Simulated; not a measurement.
# ZnAg: how the settings move a relaxation

Question: which choices in the input matter for ZnAg?

Computed with an electronic-structure code (reference: DFT, r2SCAN, PAW with the program's default frozen-core files, scalar-relativistic; relaxation of cell and atoms, unless a step's input says otherwise).

## (1) The structure to begin with

The structure is cubic, space group Pm-3m (No. 221). Conventional cell: a = 3.156 Å, b = 3.156 Å, c = 3.156 Å, α = 90.00°, β = 90.00°, γ = 90.00°. Around Zn (site symmetry m-3m) lie 8 Ag at 2.73 Å. Ag (site symmetry m-3m) has 8 Zn at 2.73 Å in its first shell of neighbours.

Coordinates:

```
Zn Ag
1.0
     3.15600    0.00000    0.00000
     0.00000    3.15600    0.00000
     0.00000    0.00000    3.15600
Zn Ag
1 1
Cartesian
  1.5780 1.5780 1.5780
  0.0000 0.0000 0.0000
```

## (2) The reference run

input.yaml

```yaml
crystal:
  lattice:
    - [3.156, 0.0, 0.0]
    - [0.0, 3.156, 0.0]
    - [0.0, 0.0, 3.156]
  atoms:
    - { symbol: Zn, position: [0.5, 0.5, 0.5] }
    - { symbol: Ag, position: [0.0, 0.0, 0.0] }
kpoints:
  mp_grid: { grid: [16, 16, 16] }
scf:
  occupations: { method: fermi_dirac, width: 0.1 }
hamiltonian:
  xc: r2scan
  pseudopotentials: { kind: paw }
relax:
  f_tol: 0.002
  max_steps: 80
  cell: {}
output:
  forces: true
  stress: true
```

Started as:

```console
> dft run input.yaml --threads 1 --pin off --max-ram 2560MiB --backend cpu --events-out ev --progress --plain --runs-dir out
```

The main lines of its log:

```text
[...]
Basis set: ecut = 500 eV, 799 PW (Γ), exchange–correlation on 96×96×96 points (64 copies of the dense FFT grid, shifted against one another)
[...]
k-points: 165 of 4096
[...]
SCF iter   1: F=—  HF=-10929.696536 eV  |F-HF|=—  |Δ(HF+E_count)|=         —  Δρ=1.64e-2  dr2=4.80e-2  dr2_τ=1.97e-3  ethr=1.77e-3  ⟨swp⟩=5.1  Hψ=13807  notcnv=0
preconditioner: auto → none  [metal: Δε(μ)=0.035 eV  Ē_g=13.575 eV  σ=0.100 eV  W_gap=0.09  n_scr=6 (ndim 8)  ℏωp=31.8 eV  f_vac=0.000  D(μ)=0.52/eV (n_scr^D=0)  sad-step TF]
SCF iter   2: F=—  HF=-10929.685152 eV  |F-HF|=—  |Δ(HF+E_count)|=   1.14e-2  Δρ=3.61e-3  dr2=2.89e-3  dr2_τ=4.72e-4  ethr=1.55e-4  ⟨swp⟩=2.0  Hψ=7225  notcnv=0  defer=19
[...]
relax step   1: F+E_penalty+E_count = -10929.68336954 eV  Δ(F+E_penalty+E_count) = +0.000e0 eV  max|allowed force component| = 1.275e-29 eV/Å  Δτ_max = 0.0000 Å  P = -1.504 GPa  Ω = 31.435 Å³  (7 SCF iters, dr2 threshold 1.00e-7 eV, accepted)
[...]
Basis set: ecut = 500 eV, 751 PW (Γ), exchange–correlation on 96×96×96 points (64 copies of the dense FFT grid, shifted against one another)
[...]
relax step   2: F+E_penalty+E_count = -10929.68568465 eV  Δ(F+E_penalty+E_count) = -2.315e-3 eV  max|allowed force component| = 1.413e-30 eV/Å  Δτ_max = 0.0000 Å  P = +0.394 GPa  Ω = 30.871 Å³  energy of the carried Pulay correction = +2.967e-4 eV  (7 SCF iter
[...]
relax step   3: F+E_penalty+E_count = -10929.68576011 eV  Δ(F+E_penalty+E_count) = -7.546e-5 eV  max|allowed force component| = 2.925e-30 eV/Å  Δτ_max = 0.0000 Å  P = -0.013 GPa  Ω = 30.987 Å³  energy of the carried Pulay correction = +2.355e-4 eV  (6 SCF iter
[...]
SCF iter   5: F=—  HF=-10929.685538 eV  |F-HF|=—  |Δ(HF+E_count)|=  1.53e-10  Δρ=5.72e-7  dr2=8.14e-11  dr2_τ=3.27e-12  ethr=1.00e-12  ⟨swp⟩=5.9  Hψ=15410  notcnv=0
SCF iter   6: F=-10929.685538 eV  HF=-10929.685538 eV  |F-HF|=5.46e-12  |Δ(HF+E_count)|=  2.36e-11  Δρ=1.58e-7  dr2=3.26e-12  dr2_τ=1.56e-12  ethr=1.00e-12  ⟨swp⟩=4.1  Hψ=16590  notcnv=0
[...]
relax step   4: F+E_penalty+E_count = -10929.68553834 eV  Δ(F+E_penalty+E_count) = +2.218e-4 eV  max|allowed force component| = 2.301e-30 eV/Å  Δτ_max = 0.0000 Å  P = -0.022 GPa  Ω = 30.987 Å³  stress off target by 2.24e-2 GPa  SCF on the basis re-selected at 
[...]
SCF converged after 6 iterations
Free energy (F): -10929.685538 eV
[...]
E sigma→0 (E₀):  -10929.677344 eV
[...]
Fermi energy:    15.233540 eV
[...]
  P = ⅓ Tr σ = -0.0224 GPa (-0.224 kbar)
--- Relaxed structure (3 steps of the walk, 3 accepted, 1 SCFs on fresh bases) ---
[...]
```

It took 45 s on 1 thread of Arm Neoverse V2, shared host; peak memory 0.46 GiB.

## (3) Changed: chi_scale 0.3, xc lda, f_tol 0.05, max_displacement 0.3

input.yaml: that of step 2 with these lines changed.

```diff
@@ -12,9 +12,11 @@
   occupations: { method: fermi_dirac, width: 0.1 }
+  initial_density: { chi_scale: 0.3 }
 hamiltonian:
-  xc: r2scan
+  xc: lda
   pseudopotentials: { kind: paw }
 relax:
-  f_tol: 0.002
+  f_tol: 0.05
   max_steps: 80
   cell: {}
+  max_displacement: 0.3
 output:
@@ -22 +24,5 @@
   stress: true
+  write_density: true
+  write_potential: true
+  elf: true
+  volumetric_format: npy
```

Started as:

```console
> dft run input.yaml --threads 1 --pin off --max-ram 2560MiB --backend cpu --events-out ev --progress --plain --runs-dir out
```

The program printed:

```text
Engine: dft
Pseudopotentials: kind: paw
Pseudopotential: Zn, paw, valence charge 12, recommended cutoff 420 eV (normal), Zn.paw
Pseudopotential: Ag, paw, valence charge 19, recommended cutoff 420 eV (normal), Ag.paw
Functional definition: SPW92
  exchange = slater_x
  correlation = pw_c
Crystal: 2 atoms, lattice volume = 31.435 Å³
Basis set: ecut = 420 eV, 619 PW (Γ)
Bands: 20, of which v1, the nominal top of the filled ones, is band 16 counted from 1 (15 counted from 0)
Symmetry: 48 space group operations
Space group: Pm-3m (ITA 221), of the structure as read, at distance tolerance 3.2e-5 Å
k-points: 165 of 4096
Non-local potential: Zn, projectors of the file, l = 0: 2, l = 1: 2, l = 2: 3, l = 3: 1
Non-local potential: Ag, projectors of the file, l = 0: 3, l = 1: 2, l = 2: 2, l = 3: 1
PAW form: soft (Blöchl's): semilocal exchange-correlation on the pseudo side does not see the compensation charge
PAW frozen core: Zn, regenerated for the run's functional, and the local potential with it (the file was generated under x = pbe(κ = 0.804, μ = 0.2195149727645171), c = pbe(β = 0.06672455060314922))
PAW frozen core: Ag, regenerated for the run's functional, and the local potential with it (the file was generated under x = pbe(κ = 0.804, μ = 0.2195149727645171), c = pbe(β = 0.06672455060314922))
PAW one-centre angular grid: Zn, 590 points (default); XC on 64 Gauss nodes
PAW one-centre angular grid: Ag, 590 points (default); XC on 64 Gauss nodes
Initial density: superposition of atomic densities (chi_scale 0.3, normalization cell, long waves kept (reshape's long-wave potential 0.00 eV rms))
Initial wavefunctions: pseudopotential atomic-orbital guess
Functional: x = slater, c = lda
SCF iter   1: F=—  HF=-10707.307855 eV  |F-HF|=—  |Δ(HF+E_count)|=         —  Δρ=1.79e-1  dr2=1.26e1  ethr=3.10e-3  ⟨swp⟩=5.0  Hψ=13531  notcnv=0
preconditioner: auto → none  [metal: Δε(μ)=0.010 eV  Ē_g=12.778 eV  σ=0.100 eV  W_gap=0.03  n_scr=6 (ndim 8)  ℏωp=31.8 eV  f_vac=0.000  D(μ)=0.71/eV (n_scr^D=6)  sad-step TF]
SCF iter   2: F=—  HF=-10705.751182 eV  |F-HF|=—  |Δ(HF+E_count)|=    1.56e0  Δρ=1.04e-1  dr2=5.00e0  ethr=3.10e-3  ⟨swp⟩=2.0  Hψ=7232  notcnv=0  defer=10
SCF iter   3: F=—  HF=-10704.851103 eV  |F-HF|=—  |Δ(HF+E_count)|=   9.00e-1  Δρ=5.04e-2  dr2=6.05e-1  ethr=3.10e-3  ⟨swp⟩=2.9  Hψ=6910  notcnv=0  defer=12
SCF iter   4: F=—  HF=-10704.511873 eV  |F-HF|=—  |Δ(HF+E_count)|=   3.39e-1  Δρ=2.02e-2  dr2=7.55e-2  ethr=1.95e-3  ⟨swp⟩=2.1  Hψ=7245  notcnv=0  defer=15
SCF iter   5: F=—  HF=-10704.490567 eV  |F-HF|=—  |Δ(HF+E_count)|=   2.13e-2  Δρ=3.44e-3  dr2=1.38e-3  ethr=2.44e-4  ⟨swp⟩=2.0  Hψ=6920  notcnv=0  defer=15
SCF iter   6: F=—  HF=-10704.490948 eV  |F-HF|=—  |Δ(HF+E_count)|=   3.81e-4  Δρ=7.35e-4  dr2=1.14e-4  ethr=4.45e-6  ⟨swp⟩=1.0  Hψ=3431  notcnv=0  defer=15
SCF iter   7: F=—  HF=-10704.490928 eV  |F-HF|=—  |Δ(HF+E_count)|=   2.02e-5  Δρ=6.71e-5  dr2=1.78e-6  ethr=3.67e-7  ⟨swp⟩=2.4  Hψ=5017  notcnv=0  defer=15
SCF iter   8: F=—  HF=-10704.490921 eV  |F-HF|=—  |Δ(HF+E_count)|=   6.57e-6  Δρ=1.15e-5  dr2=2.31e-8  ethr=3.23e-10  ⟨swp⟩=6.0  Hψ=20293  notcnv=0
SCF iter   9: F=-10704.490921 eV  HF=-10704.490921 eV  |F-HF|=1.23e-9  |Δ(HF+E_count)|=   2.41e-9  Δρ=1.83e-6  dr2=1.41e-9  ethr=7.46e-11  ⟨swp⟩=5.3  Hψ=17537  notcnv=0
SCF 1 converged in 9 iterations: F = -10704.490921 eV  dr2 = 1.41e-9
relax step   1: F+E_penalty+E_count = -10704.49092131 eV  Δ(F+E_penalty+E_count) = +0.000e0 eV  max|allowed force component| = 5.259e-30 eV/Å  Δτ_max = 0.0000 Å  P = -8.155 GPa  Ω = 31.435 Å³  (9 SCF iters, dr2 threshold 1.00e-7 eV, accepted)
Crystal: 2 atoms, lattice volume = 28.460 Å³
Basis set: ecut = 420 eV, 587 PW (Γ)
Initial density: handed on by an earlier stage of this run
Initial wavefunctions: those handed on with the density
iter 1 solved again at ethr=2.90e-4 eV; its pass at ethr=3.10e-3 eV (dr2=8.99e-2 eV) is discarded
SCF iter   1: F=—  HF=-10704.574735 eV  |F-HF|=—  |Δ(HF+E_count)|=         —  Δρ=1.49e-2  dr2=9.05e-2  ethr=2.90e-4  ⟨swp⟩=1.0  Hψ=17822  notcnv=0
preconditioner: auto → none  [metal: Δε(μ)=0.037 eV  Ē_g=13.510 eV  σ=0.100 eV  W_gap=0.09  n_scr=6 (ndim 8)  ℏωp=33.4 eV  f_vac=0.000  D(μ)=0.50/eV (n_scr^D=0)]
SCF iter   2: F=—  HF=-10704.561652 eV  |F-HF|=—  |Δ(HF+E_count)|=   1.31e-2  Δρ=1.42e-2  dr2=4.49e-2  ethr=2.90e-4  ⟨swp⟩=2.4  Hψ=6253  notcnv=0
SCF iter   3: F=—  HF=-10704.549170 eV  |F-HF|=—  |Δ(HF+E_count)|=   1.25e-2  Δρ=2.46e-3  dr2=8.07e-4  ethr=1.45e-4  ⟨swp⟩=2.5  Hψ=6738  notcnv=0  defer=19
SCF iter   4: F=—  HF=-10704.548879 eV  |F-HF|=—  |Δ(HF+E_count)|=   2.91e-4  Δρ=1.24e-3  dr2=2.30e-4  ethr=2.60e-6  ⟨swp⟩=2.0  Hψ=5805  notcnv=0  defer=19
SCF iter   5: F=—  HF=-10704.548795 eV  |F-HF|=—  |Δ(HF+E_count)|=   8.38e-5  Δρ=1.37e-4  dr2=2.65e-6  ethr=7.42e-7  ⟨swp⟩=2.0  Hψ=4339  notcnv=0  defer=19
SCF iter   6: F=—  HF=-10704.548787 eV  |F-HF|=—  |Δ(HF+E_count)|=   7.90e-6  Δρ=3.60e-5  dr2=4.56e-7  ethr=6.45e-10  ⟨swp⟩=8.1  Hψ=22285  notcnv=0
SCF iter   7: F=-10704.548787 eV  HF=-10704.548787 eV  |F-HF|=6.26e-9  |Δ(HF+E_count)|=   1.03e-7  Δρ=6.18e-6  dr2=9.32e-9  ethr=6.45e-10  ⟨swp⟩=7.1  Hψ=18256  notcnv=0
SCF 2 converged in 7 iterations: F = -10704.548787 eV  dr2 = 9.32e-9
relax step   2: F+E_penalty+E_count = -10704.54878710 eV  Δ(F+E_penalty+E_count) = -5.787e-2 eV  max|allowed force component| = 6.311e-30 eV/Å  Δτ_max = 0.0000 Å  P = +3.248 GPa  Ω = 28.460 Å³  energy of the carried Pulay correction = +7.165e-4 eV  (7 SCF iters, dr2 threshold 2.00e-7 eV, accepted)
Crystal: 2 atoms, lattice volume = 29.249 Å³
iter 1 solved again at ethr=2.17e-5 eV; its pass at ethr=3.10e-3 eV (dr2=6.74e-3 eV) is discarded
SCF iter   1: F=—  HF=-10704.557094 eV  |F-HF|=—  |Δ(HF+E_count)|=         —  Δρ=4.07e-3  dr2=7.15e-3  ethr=2.17e-5  ⟨swp⟩=1.2  Hψ=17392  notcnv=0
preconditioner: auto → none  [metal: Δε(μ)=0.062 eV  Ē_g=13.348 eV  σ=0.100 eV  W_gap=0.15  n_scr=6 (ndim 8)  ℏωp=32.9 eV  f_vac=0.000  D(μ)=0.51/eV (n_scr^D=0)]
SCF iter   2: F=—  HF=-10704.555983 eV  |F-HF|=—  |Δ(HF+E_count)|=   1.11e-3  Δρ=3.92e-3  dr2=3.51e-3  ethr=2.17e-5  ⟨swp⟩=2.4  Hψ=5725  notcnv=0
SCF iter   3: F=—  HF=-10704.555043 eV  |F-HF|=—  |Δ(HF+E_count)|=   9.41e-4  Δρ=7.01e-4  dr2=7.70e-5  ethr=1.13e-5  ⟨swp⟩=2.3  Hψ=4988  notcnv=0
SCF iter   4: F=—  HF=-10704.554994 eV  |F-HF|=—  |Δ(HF+E_count)|=   4.85e-5  Δρ=3.45e-4  dr2=1.89e-5  ethr=2.48e-7  ⟨swp⟩=2.1  Hψ=6402  notcnv=0
SCF iter   5: F=—  HF=-10704.554987 eV  |F-HF|=—  |Δ(HF+E_count)|=   7.26e-6  Δρ=3.98e-5  dr2=2.59e-7  ethr=6.11e-8  ⟨swp⟩=2.0  Hψ=4375  notcnv=0
SCF iter   6: F=-10704.554987 eV  HF=-10704.554987 eV  |F-HF|=5.68e-10  |Δ(HF+E_count)|=   9.03e-9  Δρ=5.27e-6  dr2=2.66e-9  ethr=6.45e-10  ⟨swp⟩=7.3  Hψ=18855  notcnv=0
SCF 3 converged in 6 iterations: F = -10704.554987 eV  dr2 = 2.66e-9
relax step   3: F+E_penalty+E_count = -10704.55498690 eV  Δ(F+E_penalty+E_count) = -6.200e-3 eV  max|allowed force component| = 2.498e-30 eV/Å  Δτ_max = 0.0000 Å  P = -0.539 GPa  Ω = 29.249 Å³  energy of the carried Pulay correction = +5.197e-4 eV  (6 SCF iters, dr2 threshold 2.00e-7 eV, accepted)
Crystal: 2 atoms, lattice volume = 29.130 Å³
iter 1 solved again at ethr=4.51e-7 eV; its pass at ethr=3.10e-3 eV (dr2=1.40e-4 eV) is discarded
SCF iter   1: F=—  HF=-10704.555267 eV  |F-HF|=—  |Δ(HF+E_count)|=         —  Δρ=6.09e-4  dr2=1.58e-4  ethr=4.51e-7  ⟨swp⟩=2.2  Hψ=16837  notcnv=0
preconditioner: auto → none  [metal: Δε(μ)=0.059 eV  Ē_g=13.363 eV  σ=0.100 eV  W_gap=0.15  n_scr=6 (ndim 8)  ℏωp=33.0 eV  f_vac=0.000  D(μ)=0.51/eV (n_scr^D=0)]
SCF iter   2: F=—  HF=-10704.555243 eV  |F-HF|=—  |Δ(HF+E_count)|=   2.41e-5  Δρ=5.84e-4  dr2=7.80e-5  ethr=4.51e-7  ⟨swp⟩=2.1  Hψ=5557  notcnv=0
SCF iter   3: F=—  HF=-10704.555221 eV  |F-HF|=—  |Δ(HF+E_count)|=   2.14e-5  Δρ=1.02e-4  dr2=1.59e-6  ethr=2.52e-7  ⟨swp⟩=2.2  Hψ=4516  notcnv=0
SCF iter   4: F=—  HF=-10704.555221 eV  |F-HF|=—  |Δ(HF+E_count)|=   5.84e-7  Δρ=5.07e-5  dr2=4.06e-7  ethr=6.45e-10  ⟨swp⟩=7.7  Hψ=20241  notcnv=0
SCF iter   5: F=-10704.555220 eV  HF=-10704.555220 eV  |F-HF|=7.79e-10  |Δ(HF+E_count)|=   1.55e-7  Δρ=5.53e-6  dr2=4.86e-9  ethr=6.45e-10  ⟨swp⟩=7.3  Hψ=18809  notcnv=0
SCF 4 converged in 5 iterations: F = -10704.555220 eV  dr2 = 4.86e-9
relax step   4: F+E_penalty+E_count = -10704.55522049 eV  Δ(F+E_penalty+E_count) = -2.336e-4 eV  max|allowed force component| = 2.432e-30 eV/Å  Δτ_max = 0.0000 Å  P = -0.009 GPa  Ω = 29.130 Å³  energy of the carried Pulay correction = +5.491e-4 eV  (5 SCF iters, dr2 threshold 2.00e-7 eV, accepted)
Initial wavefunctions: pseudopotential atomic-orbital guess (no wavefunctions were taken with the density)
iter 1 solved again at ethr=3.12e-8 eV; its pass at ethr=3.10e-3 eV (dr2=9.67e-6 eV) is discarded
SCF iter   1: F=—  HF=-10704.554624 eV  |F-HF|=—  |Δ(HF+E_count)|=         —  Δρ=1.11e-4  dr2=7.86e-7  ethr=3.12e-8  ⟨swp⟩=3.0  Hψ=23030  notcnv=0
preconditioner: auto → none  [metal: Δε(μ)=0.060 eV  Ē_g=13.366 eV  σ=0.100 eV  W_gap=0.15  n_scr=6 (ndim 8)  ℏωp=33.0 eV  f_vac=0.000  D(μ)=0.51/eV (n_scr^D=0)]
SCF iter   2: F=—  HF=-10704.554618 eV  |F-HF|=—  |Δ(HF+E_count)|=   5.21e-6  Δρ=8.90e-5  dr2=9.76e-7  ethr=2.54e-9  ⟨swp⟩=2.0  Hψ=5845  notcnv=0
SCF iter   3: F=—  HF=-10704.554618 eV  |F-HF|=—  |Δ(HF+E_count)|=   4.10e-8  Δρ=2.46e-5  dr2=7.05e-8  ethr=2.54e-9  ⟨swp⟩=2.0  Hψ=4720  notcnv=0
SCF iter   4: F=—  HF=-10704.554618 eV  |F-HF|=—  |Δ(HF+E_count)|=   7.70e-8  Δρ=9.49e-6  dr2=2.23e-8  ethr=2.27e-10  ⟨swp⟩=2.0  Hψ=5168  notcnv=0
SCF iter   5: F=—  HF=-10704.554618 eV  |F-HF|=—  |Δ(HF+E_count)|=   6.01e-9  Δρ=2.49e-6  dr2=4.48e-10  ethr=7.20e-11  ⟨swp⟩=2.9  Hψ=5732  notcnv=0
SCF iter   6: F=-10704.554618 eV  HF=-10704.554618 eV  |F-HF|=3.64e-12  |Δ(HF+E_count)|=  2.18e-10  Δρ=1.37e-7  dr2=1.56e-12  ethr=1.00e-12  ⟨swp⟩=4.3  Hψ=14994  notcnv=0
SCF 5 converged in 6 iterations: F = -10704.554618 eV  dr2 = 1.56e-12
relax step   5: F+E_penalty+E_count = -10704.55461830 eV  Δ(F+E_penalty+E_count) = +6.022e-4 eV  max|allowed force component| = 3.681e-30 eV/Å  Δτ_max = 0.0000 Å  P = -0.002 GPa  Ω = 29.130 Å³  stress off target by 2.48e-3 GPa  SCF on the basis re-selected at this cell (its energy is not comparable with the rows above)  (6 SCF iters)
basis re-selected at this cell: Δ(F+E_penalty+E_count) = +6.022e-4 eV, ΔP = +0.007 GPa vs the last step (what re-selecting the basis moved, of the pressure what is left beyond the Pulay correction that the steps carried, after the strain that the cell walked since its last selection, with what the two solves' SCF thresholds leave and, on support functions, any second-order correction that the steps lacked; it is no measure of the basis error at this ecutwfc). This SCF's stress stands 2.48e-3 GPa from its target on what of the cell is left free (relax.cell.stress_tol is 5.00e-2 GPa) and its largest allowed force component is 3.68e-30 eV/Å (relax.f_tol is 5.00e-2 eV/Å): within both
SCF converged after 6 iterations
Free energy (F): -10704.554618 eV
Harris-Foulkes:  -10704.554618 eV  (|F-HF|=3.64e-12)
Internal energy: -10704.538364 eV  (E = F + TS)
E sigma→0 (E₀):  -10704.546491 eV
Entropy (-TS):   -0.016254 eV (-8.127 meV/atom)
Fermi energy:    16.208170 eV
--- Per-component energies (eV) ---
  E_band       = -162.731819
  E_kinetic    = 660.713669
  E_local      = -3601.916884  (includes V_loc(G=0)·N_el)
  E_nonlocal   = 699.771654
  E_hartree    = 1587.886643
  E_xc         = -321.219536
  E_vxc        = -290.725213  (∫ρ·V_xc dr)
  E_paw        = -5523.583815  (= ΣΔE_a)
  E_vpaw       = -806.348157  (= ΣTr[D̂ρ^β])
  E_aug_tail   = -0.000146  (compensation charges beyond the density's cutoff)
  E_ewald      = -4208.471897
  E_core_change = 2.281949  (= ΣΔE_core)
  E_smearing   = -0.016254  (= −TS)
  E_closure    = 0.000000  (closes the sum)
  Σ components = -10704.554618   (vs F -10704.554618, Δ=0.00e0)
--- Forces (eV/Å), atoms counted from 1 ---
  atom   1  Zn     0.00000000    -0.00000000    -0.00000000
  atom   2  Ag     0.00000000     0.00000000    -0.00000000
  max |Σ_I F_I| component: 7.36e-30 eV/Å
--- Stress (GPa, compression-positive) ---
       -0.002475       0.000000      -0.000000
        0.000000      -0.002475       0.000000
       -0.000000       0.000000      -0.002475
  P = ⅓ Tr σ = -0.0025 GPa (-0.025 kbar)
--- Band table (eV; the first three rows and the last of 165) ---
  k-point 0: bands = ["-76.4812", "-40.0005", "-40.0005", "-40.0005", "6.0768", "7.9157", "7.9157", "8.6474", "8.6474", "8.6474", "10.5029", "10.5029", "11.7709", "11.7709", "11.7709", "21.6241", "21.6241", "21.6241", "27.3378", "27.8587"]
  k-point 1: bands = ["-76.4811", "-40.0021", "-40.0003", "-40.0003", "6.1455", "7.9310", "7.9369", "8.6464", "8.6464", "8.6538", "10.4908", "10.5187", "11.7295", "11.7295", "11.7644", "21.0738", "21.7443", "21.7443", "27.4994", "27.8447"]
  k-point 2: bands = ["-76.4808", "-40.0066", "-40.0000", "-40.0000", "6.3493", "7.9756", "7.9975", "8.6438", "8.6438", "8.6720", "10.4553", "10.5644", "11.6142", "11.6142", "11.7457", "19.8490", "22.0958", "22.0958", "27.5843", "27.8036"]
  k-point 164: bands = ["-76.4745", "-40.0348", "-40.0348", "-40.0348", "8.3427", "8.3427", "8.3427", "9.0246", "9.0246", "9.5636", "9.5636", "9.5636", "12.2016", "12.2016", "18.0096", "20.4247", "20.4247", "20.4247", "21.2445", "21.2445"]
--- Relaxed structure (4 steps of the walk, 4 accepted, 1 SCFs on fresh bases) ---
  F+E_penalty+E_count = -10704.55461830 eV   max|allowed force component| = 3.681e-30 eV/Å   (the final SCF, on the basis selected at the relaxed cell)
  cell:  # Å, volume = 29.1297 Å³
    - [3.0768914041804485, -1.0432120532097526e-33, 6.580260643323056e-34]
    - [-5.296307347064899e-34, 3.0768914041804485, -3.209883240645393e-35]
    - [1.4283980420871996e-33, -3.209883240645393e-35, 3.0768914041804485]
  atoms:
    - { symbol: Zn, position: [0.5, 0.5, 0.5] }
    - { symbol: Ag, position: [1.71954898092034e-37, 6.356707938540464e-37, -5.781392190820465e-49] }
```

Run time: 31 s. Hardware: 1 thread of Arm Neoverse V2, shared host; peak memory 0.37 GiB.

Total energies don't compare across a change of functional; the final volume goes from 30.99 to 29.13 Å³. The walk settings changed too.

## (4) Comparison

| run | ending | energy change | pressure (GPa) | gap (eV) | force (eV/Å) | cycles | time |
| --- | --- | --- | --- | --- | --- | --- | --- |
| reference | converged | - | 0.0 | 0.00 | 0.00 | 26 | 45 s |
| 1: chi_scale 0.3, xc lda, f_tol 0.05, max_displacement 0.3 | converged | not comparable | 0.0 | 0.00 | 0.00 | 33 | 31 s |

Times don't compare one to one where runs were asked for different outputs or read a saved state (see the inputs); cycles may leave out searches for a lower state.

**Reading.** A change of functional puts the total energy on another scale; the final volume goes from 30.99 to 29.13 Å³. The walk settings changed too.
